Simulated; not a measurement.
**BH₇N₂OSi: one molecule under many settings**

Aim: run BH₇N₂OSi under a spread of inputs, and see what each costs and gives.

Computed with an electronic-structure code, Gaussian basis. Level: the settings change from run to run.

## (1) The geometry

The geometry comes from an earlier relaxation with PBE0-D4 in a triple-zeta def2 set; it is a stationary point, not always the lowest conformer.

12 atoms, charge 0, spin multiplicity 1.

Atoms are counted from 1 here; the program's logs count them from 0.

Bond lengths: N1–Si2 1.736 Å, N1–H6 1.009 Å, N1–H7 1.009 Å, Si2–B3 2.030 Å, Si2–H8 1.503 Å, Si2–H9 1.492 Å, B3–N4 1.399 Å, B3–O5 1.375 Å, N4–H10 1.007 Å, N4–H11 1.005 Å, O5–H12 0.957 Å. Angles: Si2–N1–H6 118.7°, Si2–N1–H7 117.8°, H6–N1–H7 109.7°, N1–Si2–B3 107.6°, N1–Si2–H8 115.0°, N1–Si2–H9 106.0°, B3–Si2–H8 110.6°, B3–Si2–H9 112.7°, H8–Si2–H9 104.9°, Si2–B3–N4 117.2°, Si2–B3–O5 124.9°, N4–B3–O5 117.8°, B3–N4–H10 123.1°, B3–N4–H11 121.8°, H10–N4–H11 115.1°, B3–O5–H12 113.4°.

## (2) r2SCAN50/cc-pVDZ

Input file in.yaml:

```yaml
crystal:
  periodic: [false, false, false]
  atoms:
    - {symbol: N, position_ang: [-1.926884, 0.068208, -0.175817]}
    - {symbol: Si, position_ang: [-0.610667, 0.023682, 0.955873]}
    - {symbol: B, position_ang: [1.114564, -0.023670, -0.112566]}
    - {symbol: N, position_ang: [1.037759, -0.481430, -1.432202]}
    - {symbol: O, position_ang: [2.345431, 0.365000, 0.361852]}
    - {symbol: H, position_ang: [-2.858280, -0.128107, 0.157482]}
    - {symbol: H, position_ang: [-1.954691, 0.831335, -0.835315]}
    - {symbol: H, position_ang: [-0.587586, 1.151745, 1.949564]}
    - {symbol: H, position_ang: [-0.814856, -1.206309, 1.775537]}
    - {symbol: H, position_ang: [1.839786, -0.551502, -2.037852]}
    - {symbol: H, position_ang: [0.174478, -0.807638, -1.829474]}
    - {symbol: H, position_ang: [2.317847, 0.703586, 1.256920]}
basis:
  gaussian: {orbitals: cc-pVDZ}
hamiltonian: {xc: {name: r2SCAN50}}
```

Launch:

```sh
$ dft run in.yaml --threads 4 --pin off --events-out ev --progress --plain --max-ram 10444MiB
```

Output:

```text
Functional definition: r2SCAN50
  name "r2SCAN50"
  cite "Bursch, Neugebauer, Ehlert & Grimme, J. Chem. Phys. 156, 134105 (2022) doi:10.1063/5.0086040"
  cite "Furness, Kaplan, Ning, Perdew & Sun, J. Phys. Chem. Lett. 11, 8208 (2020) doi:10.1021/acs.jpclett.0c02405"
  cite "Furness, Kaplan, Ning, Perdew & Sun, J. Phys. Chem. Lett. 11, 9248 (2020) doi:10.1021/acs.jpclett.0c03077"
  parent r2scan
  parameter a = 0.5
  parameter k0 = 0.174
  parameter k1 = 0.065
  parameter a1 = 4.9479
  exchange = (1 - a)*r2scan_x(k0 = k0, k1 = k1, a1 = a1) + a*exact_x
  correlation = r2scan_c
1016 factors; integrals over basis functions are off by at most 1.3e-3 eV
mean field evaluation 1: about -13685.2539 eV, gradient 6.2e1 eV
mean field evaluation 2: about -13685.5141 eV, gradient 6.0e1 eV
mean field evaluation 4: about -13692.4159 eV, gradient 1.2e0 eV
mean field evaluation 8: about -13692.9180 eV, gradient 2.6e-1 eV
mean field evaluation 16: about -13692.9182 eV, gradient 2.7e-5 eV
mean field -13692.91824210 eV, -503.2054640040 hartree, gradient 2.9e-5 eV, S^2 0.000000; 0 other end points of the search recorded, 0 dependent functions left out
reference -13692.91824867 eV, -503.2054642453 hartree; 24, 24 occupied and 85, 85 virtual orbitals, 1016 factors
Total energy: -13692.91824867 eV, -503.2054642453 hartree
```

Wall time 0.95 s (4 threads of AMD EPYC 9R45, shared host).

## (3) B2PLYP/aug-cc-pVDZ

Options: charge +1, multiplicity 2, atoms shaken by 0.15 Å, the search for lower states set to full.

Input file in.yaml:

```yaml
crystal:
  periodic: [false, false, false]
  atoms:
    - {symbol: N, position_ang: [-1.797677, -0.041194, -0.097131]}
    - {symbol: Si, position_ang: [-0.507889, -0.100401, 1.068444]}
    - {symbol: B, position_ang: [1.005871, -0.057969, -0.054894]}
    - {symbol: N, position_ang: [1.105828, -0.585837, -1.411992]}
    - {symbol: O, position_ang: [2.398038, 0.315428, 0.476785]}
    - {symbol: H, position_ang: [-2.927697, -0.521072, 0.262277]}
    - {symbol: H, position_ang: [-1.878116, 0.901498, -0.997973]}
    - {symbol: H, position_ang: [-0.500211, 1.127665, 2.199724]}
    - {symbol: H, position_ang: [-0.761030, -1.291159, 1.974388]}
    - {symbol: H, position_ang: [1.991827, -0.649391, -2.110480]}
    - {symbol: H, position_ang: [0.228833, -0.727430, -1.751767]}
    - {symbol: H, position_ang: [2.364663, 0.532770, 1.124986]}
basis:
  gaussian: {orbitals: aug-cc-pVDZ}
total_charge: 1
magnetization: {spin_polarized: true, initial_magnetization: 1}
hamiltonian: {xc: {name: B2PLYP}}
scf: {lower_state_search: full}
```

Launched as before.

Output, shortened:

```text
Functional definition: B2PLYP
  name "B2PLYP"
  cite "Grimme, J. Chem. Phys. 124, 034108 (2006) doi:10.1063/1.2148954"
  cite "Becke, Phys. Rev. A 38, 3098 (1988) doi:10.1103/PhysRevA.38.3098"
  cite "Lee, Yang & Parr, Phys. Rev. B 37, 785 (1988) doi:10.1103/PhysRevB.37.785"
[...]
1772 factors; integrals over basis functions are off by at most 9.9e-4 eV
[...]
mean field -13666.56535667 eV, -502.2370133269 hartree, gradient 6.6e-6 eV, S^2 0.776361; 5 other end points of the search recorded, 0 dependent functions left out
9 core orbitals not correlated: weight in the atoms' cores, before any rotation towards them, 1.000 or more for the frozen orbitals, at most 0.000 for the correlated occupied ones
reference -13666.56556381 eV, -502.2370209391 hartree; 15, 14 occupied and 158, 159 virtual orbitals, 1772 factors
second order -24.69887406 eV of doubles, -0.00000000 eV of singles
Total energy: -13673.23425980 eV, -502.4820909967 hartree
```

Wall time 11 s (4 threads of AMD EPYC 9R45, shared host); peak memory 0.94 GiB.

⟨S²⟩ 0.776.

## (4) r2SCAN50/cc-pVTZ-DK

Set apart from the defaults: density fitting with def2-universal-jkfit, D4 dispersion.

Input file in.yaml:

```yaml
crystal:
  periodic: [false, false, false]
  atoms:
    - {symbol: N, position_ang: [-1.926884, 0.068208, -0.175817]}
    - {symbol: Si, position_ang: [-0.610667, 0.023682, 0.955873]}
    - {symbol: B, position_ang: [1.114564, -0.023670, -0.112566]}
    - {symbol: N, position_ang: [1.037759, -0.481430, -1.432202]}
    - {symbol: O, position_ang: [2.345431, 0.365000, 0.361852]}
    - {symbol: H, position_ang: [-2.858280, -0.128107, 0.157482]}
    - {symbol: H, position_ang: [-1.954691, 0.831335, -0.835315]}
    - {symbol: H, position_ang: [-0.587586, 1.151745, 1.949564]}
    - {symbol: H, position_ang: [-0.814856, -1.206309, 1.775537]}
    - {symbol: H, position_ang: [1.839786, -0.551502, -2.037852]}
    - {symbol: H, position_ang: [0.174478, -0.807638, -1.829474]}
    - {symbol: H, position_ang: [2.317847, 0.703586, 1.256920]}
basis:
  gaussian: {orbitals: cc-pVTZ-DK, fitting: {mean_field: def2-universal-jkfit}}
hamiltonian: {xc: {name: r2SCAN50}, dispersion: d4}
output: {forces: true}
```

Launched as before.

Output, shortened:

```text
Functional definition: r2SCAN50
  name "r2SCAN50"
  cite "Bursch, Neugebauer, Ehlert & Grimme, J. Chem. Phys. 156, 134105 (2022) doi:10.1063/5.0086040"
  cite "Furness, Kaplan, Ning, Perdew & Sun, J. Phys. Chem. Lett. 11, 8208 (2020) doi:10.1021/acs.jpclett.0c02405"
  cite "Furness, Kaplan, Ning, Perdew & Sun, J. Phys. Chem. Lett. 11, 9248 (2020) doi:10.1021/acs.jpclett.0c03077"
  parent r2scan
[...]
560 factors; integrals over basis functions are off by at most 1.1e0 eV
[...]
mean field -13715.03506301 eV, -504.0182421811 hartree, gradient 3.5e-5 eV, S^2 0.000000; 0 other end points of the search recorded, 0 dependent functions left out
[...]
reference -13715.03507094 eV, -504.0182424723 hartree; 24, 24 occupied and 228, 228 virtual orbitals, 560 factors
Total energy: -13715.11092888 eV, -504.0210302004 hartree
Relativity: scalar
[...]
Atom 2 at     1.114564    -0.023670    -0.112566 Å, force     0.382109     0.015285    -0.164972 eV/Å
Atom 3 at     1.037759    -0.481430    -1.432202 Å, force    -0.017951    -0.063697    -0.114916 eV/Å
Atom 4 at     2.345431     0.365000     0.361852 Å, force    -0.489052     0.096105     0.462930 eV/Å
Atom 5 at    -2.858280    -0.128107     0.157482 Å, force     0.443596     0.116057    -0.159031 eV/Å
Atom 6 at    -1.954691     0.831335    -0.835315 Å, force     0.001890    -0.356797     0.320347 eV/Å
Atom 7 at    -0.587586     1.151745     1.949564 Å, force    -0.011785    -0.128465    -0.129947 eV/Å
Atom 8 at    -0.814856    -1.206309     1.775537 Å, force     0.034508     0.145668    -0.100139 eV/Å
Atom 9 at     1.839786    -0.551502    -2.037852 Å, force    -0.398714     0.036438     0.312486 eV/Å
Atom 10 at     0.174478    -0.807638    -1.829474 Å, force     0.430145     0.169201     0.197308 eV/Å
Atom 11 at     2.317847     0.703586     1.256920 Å, force     0.018436    -0.248444    -0.653001 eV/Å
Dipole moment:    -0.222046     0.105245    -0.160867 e Å
```

Wall time 1.8 s (4 threads of AMD EPYC 9R45, shared host).

Largest force 0.699 eV/Å, dipole 1.41 D.

## (5) CCSD/6-31G

This run has atoms shaken by 0.15 Å, a grid of angular degree 47, relativity set to none, high accuracy, the search for lower states set to off.

Input file in.yaml:

```yaml
crystal:
  periodic: [false, false, false]
  atoms:
    - {symbol: N, position_ang: [-1.615861, -0.004212, -0.332088]}
    - {symbol: Si, position_ang: [-0.522310, -0.086221, 0.883946]}
    - {symbol: B, position_ang: [0.973842, 0.064664, -0.199673]}
    - {symbol: N, position_ang: [1.046595, -0.474088, -1.544428]}
    - {symbol: O, position_ang: [2.290931, 0.382776, 0.191111]}
    - {symbol: H, position_ang: [-2.797245, -0.012010, 0.163976]}
    - {symbol: H, position_ang: [-1.805234, 1.091543, -0.904105]}
    - {symbol: H, position_ang: [-0.711132, 1.456577, 2.064807]}
    - {symbol: H, position_ang: [-0.798110, -1.000124, 1.774279]}
    - {symbol: H, position_ang: [1.721647, -0.395081, -1.832685]}
    - {symbol: H, position_ang: [0.212198, -0.879667, -1.823709]}
    - {symbol: H, position_ang: [2.102695, 0.751310, 1.177403]}
basis:
  gaussian: {orbitals: 6-31G, final_grid: {core_spheres: 20, valence_spheres: 16, degree: 47}}
hamiltonian: {xc: {name: HF}, pseudopotentials: {relativity: none}}
correlation: {method: ccsd}
accuracy: high
scf: {lower_state_search: off}
```

Same command.

Output, shortened:

```text
Functional definition: HF
  name "HF"
  cite "Fock, Z. Phys. 61, 126 (1930) doi:10.1007/BF01340294"
  parent pbe
[...]
1680 factors; integrals over basis functions are off by at most 5.4e-9 eV
[...]
mean field -13635.46959759 eV, -501.0942652582 hartree, gradient 1.6e-8 eV, S^2 0.000000; 0 other end points of the search recorded, 0 dependent functions left out
9 core orbitals not correlated: weight in the atoms' cores, before any rotation towards them, 1.000 or more for the frozen orbitals, at most 0.000 for the correlated occupied ones
reference -13635.46959759 eV, -501.0942652582 hartree; 15, 15 occupied and 39, 39 virtual orbitals, 1680 factors
second order -12.74238287 eV of doubles, -0.00000000 eV of singles
cycle   1  -13.10548013 eV  change   -3.6e-1 eV  update   1.2e-1
[...]
cycle  24  -13.84842419 eV  change  -1.4e-10 eV  update   1.8e-9
Total energy: -13649.31802178 eV, -501.6031854605 hartree
Checks for a lower state left out: stability, starts, cluster_reference, orbital_swaps, neighbouring_geometries, increment
```

Run time: 1.3 s. Hardware: 4 threads of AMD EPYC 9R45, shared host.

T1 0.017.

## (6) wPBEh/def2-TZVP

Options: multiplicity 3, atoms shaken by 0.15 Å, a grid of angular degree 47, high accuracy.

Input file in.yaml:

```yaml
crystal:
  periodic: [false, false, false]
  atoms:
    - {symbol: N, position_ang: [-2.160516, -0.238336, -0.245243]}
    - {symbol: Si, position_ang: [-0.531613, -0.228888, 0.829337]}
    - {symbol: B, position_ang: [1.061298, -0.086951, -0.114546]}
    - {symbol: N, position_ang: [1.118376, -0.566583, -1.352079]}
    - {symbol: O, position_ang: [2.404208, 0.313683, 0.460474]}
    - {symbol: H, position_ang: [-3.096980, -0.075535, 0.536466]}
    - {symbol: H, position_ang: [-1.583034, 0.594414, -0.810509]}
    - {symbol: H, position_ang: [-0.541183, 1.149701, 2.123495]}
    - {symbol: H, position_ang: [-0.798524, -1.156240, 1.944872]}
    - {symbol: H, position_ang: [1.965677, -0.542125, -1.863913]}
    - {symbol: H, position_ang: [-0.293263, -0.821856, -1.810886]}
    - {symbol: H, position_ang: [2.120854, 0.801553, 1.490509]}
basis:
  gaussian: {orbitals: def2-TZVP, final_grid: {core_spheres: 20, valence_spheres: 16, degree: 47}}
magnetization: {spin_polarized: true, initial_magnetization: 2}
hamiltonian: {xc: {name: wPBEh}}
accuracy: high
```

Same command.

Output, shortened:

```text
Functional definition: wPBEh
  name "wPBEh"
  cite "Heyd, Scuseria & Ernzerhof, J. Chem. Phys. 118, 8207 (2003) doi:10.1063/1.1564060"
  cite "Krukau, Vydrov, Izmaylov & Scuseria, J. Chem. Phys. 125, 224106 (2006) doi:10.1063/1.2404663"
  cite "Heyd & Scuseria, J. Chem. Phys. 120, 7274 (2004) doi:10.1063/1.1668634"
  cite "Ernzerhof & Perdew, J. Chem. Phys. 109, 3313 (1998) doi:10.1063/1.476928"
  cite "Perdew, Burke & Ernzerhof, Phys. Rev. Lett. 77, 3865 (1996) doi:10.1103/PhysRevLett.77.3865"
  parent pbe
[...]
3834 factors; integrals over basis functions are off by at most 3.4e-8 eV
119 factors; integrals over basis functions are off by at most 1.7e-9 eV
[...]
mean field -13681.04453601 eV, -502.7691133533 hartree, gradient 2.6e-8 eV, S^2 2.023448; 8 other end points of the search recorded, 0 dependent functions left out
reference -13681.04454075 eV, -502.7691135273 hartree; 25, 23 occupied and 178, 180 virtual orbitals, 3834 factors
Total energy: -13681.04454075 eV, -502.7691135273 hartree
```

It took 16 s on 4 threads of AMD EPYC 9R45, shared host; peak memory 1.5 GiB.

⟨S²⟩ 2.023.

(Continued in part 2 of 2.)
